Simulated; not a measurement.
# Bi2H6Rh: a trial structure relaxed

Aim: relax a trial structure of Bi2H6Rh and see where it ends.

Method: DFT PBE, scalar-relativistic, plane waves, PAW.

## (1) Starting point

Symmetry: Fm-3m, No. 225, cubic system. The conventional cell has a = 7.341 Å, b = 7.341 Å, c = 7.341 Å, α = 90.00°, β = 90.00°, γ = 90.00°. Around Bi (site symmetry -43m) lie 12 H at 2.60 Å. Rh (site symmetry m-3m) is surrounded by 6 H at 1.86 Å.

As a file:

```xyz
9
Lattice="0.0000 3.6706 3.6706 3.6706 0.0000 3.6706 3.6706 3.6706 0.0000" Properties=species:S:1:pos:R:3 pbc="T T T"
Bi    5.5059    5.5059    5.5059
Bi    1.8353    1.8353    1.8353
H     3.6706    3.6706    5.4778
H     3.6706    1.8635    3.6706
H     1.8635    3.6706    3.6706
H     3.6706    3.6706    1.8635
H     3.6706    5.4778    3.6706
H     5.4778    3.6706    3.6706
Rh    0.0000    0.0000    0.0000
```

A structure generator made this guess: species swapped into a database cell of Mg2H6Os (Fm-3m, No. 225), with Bi on the Mg sites and Rh on the Os sites. Its size is a rough estimate.

## (2) The guess as it stands, on a coarse mesh

input.yaml

```yaml
crystal:
  lattice:
    - [0.0, 3.67060616, 3.67060616]
    - [3.67060616, 0.0, 3.67060616]
    - [3.67060616, 3.67060616, 0.0]
  atoms:
    - { symbol: Bi, position: [0.75, 0.75, 0.75] }
    - { symbol: Bi, position: [0.25, 0.25, 0.25] }
    - { symbol: H, position: [0.74616456, 0.74616456, 0.25383544] }
    - { symbol: H, position: [0.25383544, 0.74616456, 0.25383544] }
    - { symbol: H, position: [0.74616456, 0.25383544, 0.25383544] }
    - { symbol: H, position: [0.25383544, 0.25383544, 0.74616456] }
    - { symbol: H, position: [0.74616456, 0.25383544, 0.74616456] }
    - { symbol: H, position: [0.25383544, 0.74616456, 0.74616456] }
    - { symbol: Rh, position: [0.0, 0.0, 0.0] }
basis:
  ecutwfc: 420
kpoints:
  mp_grid: { grid: [4, 4, 4] }
hamiltonian:
  xc: pbe
scf:
  occupations: { method: gaussian, width: 0.1 }
  lower_state_search: "off"
output:
  forces: true
  stress: true
  eigenvalues: true
```

The run is started by

```
$ dft run input.yaml --threads 1 --pin off --max-ram 2048MiB --backend cpu --events-out ev --progress --plain --runs-dir out
```

What it wrote, cut to the lines that bear on the results:

```text
[...]
SCF converged after 6 iterations
Free energy (F): -31286.861816 eV
[...]
E sigma→0 (E₀):  -31286.850927 eV
Entropy (-TS):   -0.021778 eV (-2.420 meV/atom)
Fermi energy:    11.516807 eV
[...]
--- Forces (eV/Å), atoms counted from 1 ---
  atom   1  Bi    -0.00000000     0.00000000     0.00000000
  atom   2  Bi    -0.00000000     0.00000000     0.00000000
  atom   3  H     -0.00000000    -0.00000000     0.60704008
  atom   4  H     -0.00000000    -0.60704008    -0.00000000
  atom   5  H     -0.60704008     0.00000000    -0.00000000
  atom   6  H     -0.00000000     0.00000000    -0.60704008
  atom   7  H      0.00000000     0.60704008    -0.00000000
  atom   8  H      0.60704008     0.00000000    -0.00000000
[...]
--- Stress (GPa, compression-positive) ---
       -0.312670      -0.000000      -0.000000
        0.000000      -0.312670       0.000000
        0.000000       0.000000      -0.312670
  P = ⅓ Tr σ = -0.3127 GPa (-3.127 kbar)
--- Band table (eV; the first three rows and the last of 8) ---
[...]
```

It took 1.6 s on 1 thread of Arm Neoverse V2, shared host; peak memory 0.34 GiB.

The probe gives pressure -0.3 GPa, largest force 0.61 eV/Å, gap on this mesh none (metal). A guess like this is first relaxed loosely on the coarse mesh.

## (3) Coarse relaxation

input.yaml: that of step 2 with these lines changed.

```diff
@@ -28 +28,6 @@
   eigenvalues: true
+relax:
+  adjacent_minimum: "off"
+  f_tol: 0.04
+  max_steps: 70
+  cell: { stress_tol: 0.4 }
```

The run is started by

```
$ dft run input.yaml --threads 1 --pin off --max-ram 2048MiB --backend cpu --events-out ev --progress --plain --runs-dir out
```

What it wrote:

```text
Warning: RAYON_NUM_THREADS=1 ignored (pool sized by the plan → 1); use --threads N
Engine: dft, aarch64-unknown-linux-gnu
Pseudopotentials: kind: paw
Pseudopotential: Bi, paw, valence charge 15, recommended cutoff 420 eV (normal), Bi.paw
Pseudopotential: H, paw, valence charge 1, recommended cutoff 420 eV (normal), H.paw
Pseudopotential: Rh, paw, valence charge 17, recommended cutoff 420 eV (normal), Rh.paw
Functional definition: PBE
  parameter kappa = 0.804
  parameter beta = 0.06672455060314922
  exchange = pbe_x(kappa = kappa, mu = beta*pi^2/3)
  correlation = pbe_c(beta = beta)
Crystal: 9 atoms, lattice volume = 98.911 Å³
Basis set: ecut = 420 eV, 1917 PW (Γ), exchange–correlation on 72×72×72 points (8 copies of the dense FFT grid, shifted against one another)
Bands: 36, of which v1, the nominal top of the filled ones, is band 27 counted from 1 (26 counted from 0)
Symmetry: 48 space group operations
Space group: Fm-3m (ITA 225), of the structure as read, at distance tolerance 4.6e-5 Å
k-points: 8 of 64
Non-local potential: Bi, projectors of the file, l = 0: 2, l = 1: 2, l = 2: 2, l = 3: 2
Non-local potential: H, projectors of the file, l = 0: 2, l = 1: 1
Non-local potential: Rh, projectors of the file, l = 0: 3, l = 1: 2, l = 2: 2, l = 3: 1
PAW form: soft (Blöchl's): semilocal exchange-correlation on the pseudo side does not see the compensation charge
PAW one-centre angular grid: Bi, 590 points (default); XC on 64 Gauss nodes
PAW one-centre angular grid: H, 110 points (default); XC on 64 Gauss nodes
PAW one-centre angular grid: Rh, 590 points (default); XC on 64 Gauss nodes
Initial density: superposition of atomic densities (neutral atoms: chi_scale 0, normalization atom), corrected by the library's trained network
Initial wavefunctions: pseudopotential atomic-orbital guess
Functional: x = pbe(κ = 0.804, μ = 0.2195149727645171), c = pbe(β = 0.06672455060314922)
SCF iter   1: F=—  HF=-31286.862528 eV  |F-HF|=—  |Δ(HF+E_count)|=         —  Δρ=1.10e-2  dr2=2.96e-2  ethr=1.77e-3  ⟨swp⟩=8.8  Hψ=1299  notcnv=0
preconditioner: auto → Resta (q_TF=auto, 2.459 Å⁻¹)  ε∞=3.1  [insulator: Δε(μ)=0.132 eV  Ē_g=17.170 eV  σ=0.100 eV  W_gap=0.61  n_scr=26 (ndim 8)  ℏωp=25.0 eV  f_vac=0.000  D(μ)=4.82/eV (n_scr^D=58)  ε∞_Penn≈3.1]
SCF iter   2: F=—  HF=-31286.861590 eV  |F-HF|=—  |Δ(HF+E_count)|=   9.38e-4  Δρ=5.49e-3  dr2=7.68e-3  ethr=5.59e-5  ⟨swp⟩=1.2  Hψ=354  notcnv=0
SCF iter   3: F=—  HF=-31286.861729 eV  |F-HF|=—  |Δ(HF+E_count)|=   1.39e-4  Δρ=3.26e-4  dr2=1.02e-4  ethr=1.45e-5  ⟨swp⟩=1.5  Hψ=272  notcnv=0
SCF iter   4: F=—  HF=-31286.861808 eV  |F-HF|=—  |Δ(HF+E_count)|=   7.86e-5  Δρ=1.02e-4  dr2=6.42e-6  ethr=1.93e-7  ⟨swp⟩=2.2  Hψ=389  notcnv=0
SCF iter   5: F=—  HF=-31286.861815 eV  |F-HF|=—  |Δ(HF+E_count)|=   7.48e-6  Δρ=1.45e-5  dr2=1.88e-7  ethr=1.21e-8  ⟨swp⟩=2.0  Hψ=374  notcnv=0
SCF iter   6: F=-31286.861816 eV  HF=-31286.861816 eV  |F-HF|=1.72e-8  |Δ(HF+E_count)|=   1.78e-7  Δρ=4.07e-6  dr2=2.42e-8  ethr=1.89e-10  ⟨swp⟩=9.6  Hψ=1406  notcnv=0
SCF 1 converged in 6 iterations: F = -31286.861816 eV  dr2 = 2.42e-8
relax step   1: F+E_penalty+E_count = -31286.86181558 eV  Δ(F+E_penalty+E_count) = +0.000e0 eV  max|allowed force component| = 6.070e-1 eV/Å  Δτ_max = 0.0000 Å  P = -0.313 GPa  Ω = 98.911 Å³  (6 SCF iters, dr2 threshold 1.00e-7 eV, accepted)
Crystal: 9 atoms, lattice volume = 110.589 Å³
Basis set: ecut = 420 eV, 2109 PW (Γ), exchange–correlation on 72×72×72 points (8 copies of the dense FFT grid, shifted against one another)
Initial density: handed on by an earlier stage of this run
Initial wavefunctions: those handed on with the density
iter 1 solved again at ethr=9.20e-4 eV; its pass at ethr=3.10e-3 eV (dr2=4.88e-1 eV) is discarded
SCF iter   1: F=—  HF=-31287.272808 eV  |F-HF|=—  |Δ(HF+E_count)|=         —  Δρ=1.73e-2  dr2=4.84e-1  ethr=9.20e-4  ⟨swp⟩=1.0  Hψ=1711  notcnv=0
preconditioner: auto → LDOS  [metal: Δε(μ)=0.122 eV  Ē_g=17.069 eV  σ=0.100 eV  W_gap=0.47  n_scr=26 (ndim 8)  ℏωp=23.7 eV  f_vac=0.025  D(μ)=4.46/eV (n_scr^D=26)  β→1.0]
SCF iter   2: F=—  HF=-31287.199848 eV  |F-HF|=—  |Δ(HF+E_count)|=   7.30e-2  Δρ=6.83e-3  dr2=6.65e-2  ethr=9.14e-4  ⟨swp⟩=2.4  Hψ=421  notcnv=0
SCF iter   3: F=—  HF=-31287.195159 eV  |F-HF|=—  |Δ(HF+E_count)|=   4.69e-3  Δρ=2.50e-3  dr2=5.69e-3  ethr=1.25e-4  ⟨swp⟩=2.0  Hψ=573  notcnv=0  defer=1
SCF iter   4: F=—  HF=-31287.192916 eV  |F-HF|=—  |Δ(HF+E_count)|=   2.24e-3  Δρ=5.63e-4  dr2=4.92e-4  ethr=1.07e-5  ⟨swp⟩=2.0  Hψ=529  notcnv=0  defer=1
SCF iter   5: F=—  HF=-31287.192939 eV  |F-HF|=—  |Δ(HF+E_count)|=   2.31e-5  Δρ=1.07e-4  dr2=2.14e-5  ethr=9.28e-7  ⟨swp⟩=1.8  Hψ=282  notcnv=0  defer=1
SCF iter   6: F=-31287.192937 eV  HF=-31287.192937 eV  |F-HF|=2.56e-7  |Δ(HF+E_count)|=   1.51e-6  Δρ=3.31e-5  dr2=7.96e-7  ethr=1.70e-9  ⟨swp⟩=7.9  Hψ=1522  notcnv=0
SCF 2 converged in 6 iterations: F = -31287.192937 eV  dr2 = 7.96e-7
relax step   2: F+E_penalty+E_count = -31287.19293706 eV  Δ(F+E_penalty+E_count) = -3.311e-1 eV  max|allowed force component| = 5.490e-2 eV/Å  Δτ_max = 0.1945 Å  P = -1.963 GPa  Ω = 110.589 Å³  energy of the carried Pulay correction = -1.046e-2 eV  (6 SCF iters, dr2 threshold 9.00e-7 eV, accepted)
Crystal: 9 atoms, lattice volume = 105.300 Å³
Basis set: ecut = 420 eV, 2085 PW (Γ), exchange–correlation on 72×72×72 points (8 copies of the dense FFT grid, shifted against one another)
iter 1 solved again at ethr=4.80e-5 eV; its pass at ethr=3.10e-3 eV (dr2=2.54e-2 eV) is discarded
SCF iter   1: F=—  HF=-31287.211054 eV  |F-HF|=—  |Δ(HF+E_count)|=         —  Δρ=4.74e-3  dr2=2.61e-2  ethr=4.80e-5  ⟨swp⟩=1.4  Hψ=1461  notcnv=0
preconditioner: auto → LDOS  [metal: Δε(μ)=0.119 eV  Ē_g=17.228 eV  σ=0.100 eV  W_gap=0.47  n_scr=26 (ndim 8)  ℏωp=24.3 eV  f_vac=0.016  D(μ)=3.02/eV (n_scr^D=14)  β→1.0]
SCF iter   2: F=—  HF=-31287.206424 eV  |F-HF|=—  |Δ(HF+E_count)|=   4.63e-3  Δρ=1.31e-3  dr2=1.30e-3  ethr=4.80e-5  ⟨swp⟩=2.0  Hψ=360  notcnv=0
SCF iter   3: F=—  HF=-31287.206201 eV  |F-HF|=—  |Δ(HF+E_count)|=   2.23e-4  Δρ=3.67e-4  dr2=1.20e-4  ethr=2.46e-6  ⟨swp⟩=2.0  Hψ=502  notcnv=0
SCF iter   4: F=—  HF=-31287.206208 eV  |F-HF|=—  |Δ(HF+E_count)|=   7.53e-6  Δρ=7.27e-5  dr2=7.89e-6  ethr=2.26e-7  ⟨swp⟩=2.0  Hψ=490  notcnv=0
SCF iter   5: F=-31287.206208 eV  HF=-31287.206209 eV  |F-HF|=2.59e-7  |Δ(HF+E_count)|=   4.31e-7  Δρ=1.91e-5  dr2=3.84e-7  ethr=1.70e-9  ⟨swp⟩=7.4  Hψ=1255  notcnv=0
SCF 3 converged in 5 iterations: F = -31287.206208 eV  dr2 = 3.84e-7
relax step   3: F+E_penalty+E_count = -31287.20620847 eV  Δ(F+E_penalty+E_count) = -1.327e-2 eV  max|allowed force component| = 1.531e-1 eV/Å  Δτ_max = 0.0078 Å  P = +1.731 GPa  Ω = 105.300 Å³  energy of the carried Pulay correction = -5.869e-3 eV  (5 SCF iters, dr2 threshold 9.00e-7 eV, accepted)
Crystal: 9 atoms, lattice volume = 106.552 Å³
iter 1 solved again at ethr=4.56e-6 eV; its pass at ethr=3.10e-3 eV (dr2=2.42e-3 eV) is discarded
SCF iter   1: F=—  HF=-31287.217508 eV  |F-HF|=—  |Δ(HF+E_count)|=         —  Δρ=1.71e-3  dr2=2.43e-3  ethr=4.56e-6  ⟨swp⟩=2.0  Hψ=1455  notcnv=0
preconditioner: auto → LDOS  [insulator: Δε(μ)=0.174 eV  Ē_g=17.107 eV  σ=0.100 eV  W_gap=0.50  n_scr=26 (ndim 8)  ℏωp=24.1 eV  f_vac=0.016  D(μ)=3.23/eV (n_scr^D=14)  ε∞_Penn≈3.0  β→1.0]
SCF iter   2: F=—  HF=-31287.217030 eV  |F-HF|=—  |Δ(HF+E_count)|=   4.78e-4  Δρ=8.87e-4  dr2=7.88e-4  ethr=4.56e-6  ⟨swp⟩=2.0  Hψ=505  notcnv=0
SCF iter   3: F=—  HF=-31287.216910 eV  |F-HF|=—  |Δ(HF+E_count)|=   1.20e-4  Δρ=1.43e-4  dr2=4.03e-5  ethr=1.49e-6  ⟨swp⟩=2.0  Hψ=492  notcnv=0
SCF iter   4: F=—  HF=-31287.216905 eV  |F-HF|=—  |Δ(HF+E_count)|=   4.67e-6  Δρ=7.16e-5  dr2=6.61e-6  ethr=7.60e-8  ⟨swp⟩=2.1  Hψ=392  notcnv=0
SCF iter   5: F=-31287.216904 eV  HF=-31287.216904 eV  |F-HF|=1.22e-7  |Δ(HF+E_count)|=   6.53e-7  Δρ=9.37e-6  dr2=1.44e-7  ethr=1.70e-9  ⟨swp⟩=5.1  Hψ=1232  notcnv=0
SCF 4 converged in 5 iterations: F = -31287.216904 eV  dr2 = 1.44e-7
relax step   4: F+E_penalty+E_count = -31287.21690435 eV  Δ(F+E_penalty+E_count) = -1.070e-2 eV  max|allowed force component| = 3.241e-2 eV/Å  Δτ_max = 0.0153 Å  P = -0.091 GPa  Ω = 106.552 Å³  energy of the carried Pulay correction = -6.977e-3 eV  (5 SCF iters, dr2 threshold 9.00e-7 eV, accepted)
Initial wavefunctions: pseudopotential atomic-orbital guess (no wavefunctions were taken with the density)
iter 1 solved again at ethr=5.68e-8 eV; its pass at ethr=3.10e-3 eV (dr2=3.01e-5 eV) is discarded
SCF iter   1: F=—  HF=-31287.222262 eV  |F-HF|=—  |Δ(HF+E_count)|=         —  Δρ=5.77e-4  dr2=1.35e-5  ethr=5.68e-8  ⟨swp⟩=4.0  Hψ=2185  notcnv=0
preconditioner: auto → LDOS  [metal: Δε(μ)=0.175 eV  Ē_g=17.111 eV  σ=0.100 eV  W_gap=0.50  n_scr=26 (ndim 8)  ℏωp=24.1 eV  f_vac=0.016  D(μ)=3.19/eV (n_scr^D=14)  β→1.0]
SCF iter   2: F=—  HF=-31287.225158 eV  |F-HF|=—  |Δ(HF+E_count)|=   2.90e-3  Δρ=2.64e-5  dr2=6.13e-7  ethr=2.55e-8  ⟨swp⟩=2.1  Hψ=394  notcnv=0
SCF iter   3: F=—  HF=-31287.225157 eV  |F-HF|=—  |Δ(HF+E_count)|=   4.49e-7  Δρ=1.24e-5  dr2=1.44e-7  ethr=1.16e-9  ⟨swp⟩=2.0  Hψ=505  notcnv=0
SCF iter   4: F=-31287.225157 eV  HF=-31287.225157 eV  |F-HF|=2.29e-9  |Δ(HF+E_count)|=   1.43e-8  Δρ=1.67e-6  dr2=4.65e-9  ethr=1.09e-11  ⟨swp⟩=5.2  Hψ=1493  notcnv=0
SCF 5 converged in 4 iterations: F = -31287.225157 eV  dr2 = 4.65e-9
relax step   5: F+E_penalty+E_count = -31287.22515718 eV  Δ(F+E_penalty+E_count) = -8.253e-3 eV  max|allowed force component| = 3.272e-2 eV/Å  Δτ_max = 0.0000 Å  P = -0.045 GPa  Ω = 106.552 Å³  stress off target by 4.49e-2 GPa  SCF on the basis re-selected at this cell (its energy is not comparable with the rows above)  (4 SCF iters)
basis re-selected at this cell: Δ(F+E_penalty+E_count) = -8.253e-3 eV, ΔP = +0.046 GPa vs the last step (what re-selecting the basis moved, of the pressure what is left beyond the Pulay correction that the steps carried, after the strain that the cell walked since its last selection, with what the two solves' SCF thresholds leave and, on support functions, any second-order correction that the steps lacked; it is no measure of the basis error at this ecutwfc). This SCF's stress stands 4.49e-2 GPa from its target on what of the cell is left free (relax.cell.stress_tol is 4.00e-1 GPa) and its largest allowed force component is 3.27e-2 eV/Å (relax.f_tol is 4.00e-2 eV/Å): within both
SCF converged after 4 iterations
Free energy (F): -31287.225157 eV
Harris-Foulkes:  -31287.225157 eV  (|F-HF|=2.29e-9)
Internal energy: -31287.209186 eV  (E = F + TS)
E sigma→0 (E₀):  -31287.217172 eV
Entropy (-TS):   -0.015971 eV (-1.775 meV/atom)
Fermi energy:    10.296721 eV
--- Per-component energies (eV) ---
  E_band       = -508.223083
  E_kinetic    = 1253.444529
  E_local      = -5888.142629  (includes V_loc(G=0)·N_el)
  E_nonlocal   = 1484.528318
  E_hartree    = 2061.881811
  E_xc         = -578.105647
  E_vxc        = -636.149158  (∫ρ·V_xc dr)
  E_paw        = -24914.672256  (= ΣΔE_a)
  E_vpaw       = -845.664683  (= ΣTr[D̂ρ^β])
  E_aug_tail   = -0.005946  (compensation charges beyond the density's cutoff)
  E_ewald      = -4706.137367
  E_smearing   = -0.015971  (= −TS)
  E_closure    = -0.000000  (closes the sum)
  Σ components = -31287.225157   (vs F -31287.225157, Δ=0.00e0)
--- Forces (eV/Å), atoms counted from 1 ---
  atom   1  Bi    -0.00000000     0.00000000     0.00000000
  atom   2  Bi     0.00000000    -0.00000000    -0.00000000
  atom   3  H     -0.00000000     0.00000000     0.03272149
  atom   4  H      0.00000000    -0.03272149     0.00000000
  atom   5  H     -0.03272149    -0.00000000    -0.00000000
  atom   6  H      0.00000000    -0.00000000    -0.03272149
  atom   7  H     -0.00000000     0.03272149    -0.00000000
  atom   8  H      0.03272149     0.00000000     0.00000000
  atom   9  Rh     0.00000000    -0.00000000    -0.00000000
  max |Σ_I F_I| component: 2.06e-17 eV/Å
--- Stress (GPa, compression-positive) ---
       -0.044916      -0.000000      -0.000000
       -0.000000      -0.044916      -0.000000
       -0.000000      -0.000000      -0.044916
  P = ⅓ Tr σ = -0.0449 GPa (-0.449 kbar)
--- Band table (eV; the first three rows and the last of 8) ---
  k-point 0: bands = ["-68.8885", "-36.8172", "-36.8172", "-36.8172", "-13.6527", "-13.6527", "-13.6111", "-13.6111", "-13.6111", "-13.5682", "-13.5682", "-13.5682", "-13.5450", "-13.5450", "-3.1991", "0.0141", "4.2902", "4.2902", "5.7652", "5.7652", "5.7652", "6.4306", "6.4748", "6.4748", "6.4748", "9.7833", "9.7833", "9.7833", "10.1782", "10.1782", "10.1782", "13.0013", "13.0013", "13.5816", "20.2391", "20.2391"]
  k-point 1: bands = ["-68.8885", "-36.8173", "-36.8172", "-36.8172", "-13.6369", "-13.6369", "-13.6052", "-13.6041", "-13.6041", "-13.5738", "-13.5738", "-13.5737", "-13.5607", "-13.5607", "-2.7880", "-0.5073", "4.1119", "4.1119", "4.5045", "5.6439", "5.6475", "5.6475", "6.7063", "6.7063", "7.3543", "9.9610", "9.9610", "10.1233", "10.1233", "10.7055", "12.0795", "13.7342", "13.7342", "14.8705", "18.2175", "18.2175"]
  k-point 2: bands = ["-68.8885", "-36.8173", "-36.8172", "-36.8172", "-13.5989", "-13.5989", "-13.5989", "-13.5989", "-13.5910", "-13.5881", "-13.5881", "-13.5881", "-13.5881", "-13.5873", "-1.7934", "-1.6145", "3.7239", "3.9284", "3.9284", "5.2826", "5.7940", "5.7940", "6.5548", "6.5548", "7.6957", "9.8820", "9.8820", "10.8405", "10.8405", "12.6579", "13.3814", "13.6875", "13.6875", "15.2602", "17.7527", "18.6315"]
  k-point 7: bands = ["-68.8885", "-36.8173", "-36.8173", "-36.8173", "-13.6271", "-13.6271", "-13.6028", "-13.5999", "-13.5868", "-13.5868", "-13.5772", "-13.5755", "-13.5701", "-13.5701", "-1.4444", "-1.4444", "2.1887", "2.9008", "4.2617", "5.1444", "5.6982", "5.6982", "7.0173", "7.7410", "7.7410", "10.4872", "10.7908", "11.8198", "11.9538", "11.9538", "12.5929", "12.9550", "13.8079", "17.6286", "17.6286", "18.1140"]
--- Relaxed structure (4 steps of the walk, 4 accepted, 1 SCFs on fresh bases) ---
  F+E_penalty+E_count = -31287.22515718 eV   max|allowed force component| = 3.272e-2 eV/Å   (the final SCF, on the basis selected at the relaxed cell)
  cell:  # Å, volume = 106.5522 Å³
    - [5.09537203289559e-34, 3.762796675106431, 3.762796675106431]
    - [3.762796675106431, -7.897826650988165e-34, 3.762796675106431]
    - [3.762796675106431, 3.762796675106431, -7.897826650988165e-34]
  atoms:
    - { symbol: Bi, position: [0.7500000000000001, 0.7500000000000001, 0.7500000000000001] }
    - { symbol: Bi, position: [0.25, 0.25, 0.25] }
    - { symbol: H, position: [0.7695064906154202, 0.7695064906154202, 0.2304935093845798] }
    - { symbol: H, position: [0.23049350938457996, 0.7695064906154201, 0.2304935093845799] }
    - { symbol: H, position: [0.7695064906154201, 0.23049350938457996, 0.2304935093845799] }
    - { symbol: H, position: [0.23049350938457996, 0.23049350938457996, 0.7695064906154201] }
    - { symbol: H, position: [0.7695064906154202, 0.2304935093845798, 0.7695064906154201] }
    - { symbol: H, position: [0.2304935093845798, 0.7695064906154202, 0.7695064906154201] }
    - { symbol: Rh, position: [-1.811628116642665e-18, -8.139198784916306e-19, 8.664308383943185e-19] }
```

Wall time 9.3 s (1 thread of Arm Neoverse V2, shared host); peak memory 0.36 GiB.

Step by step:

| step | E - E(step 1) (eV/cell) | largest force component (eV/Å) | pressure (GPa) | volume (Å³) |
| --- | --- | --- | --- | --- |
| 1 | 0.0000 | 0.6070 | -0.31 | 98.91 |
| 2 | -0.3311 | 0.0549 | -1.96 | 110.59 |
| 3 | -0.3444 | 0.1531 | 1.73 | 105.30 |
| 4 | -0.3551 | 0.0324 | -0.09 | 106.55 |
| 5 | -0.3633 | 0.0327 | -0.04 | 106.55 |

Step 1 is the start. Step 5 repeats the geometry before it on a plane-wave basis chosen anew for that cell, so its energy need not be comparable with the rows above.

Lengths and angles in the start's conventional setting:

|  | before | after | change |
| --- | --- | --- | --- |
| a (Å) | 7.341 | 7.526 | +2.5 % |
| b (Å) | 7.341 | 7.526 | +2.5 % |
| c (Å) | 7.341 | 7.526 | +2.5 % |
| volume (Å³/atom) | 10.99 | 11.84 | +7.7 % |
| shortest distance (Å) | 1.863 | 1.735 | -6.9 % |
| space group (0.01 Å) | Fm-3m | Fm-3m | same |

Forces and stress were held to the start's 48 operations: a distortion of lower symmetry was not tested.

(Continued in part 2 of 2.)
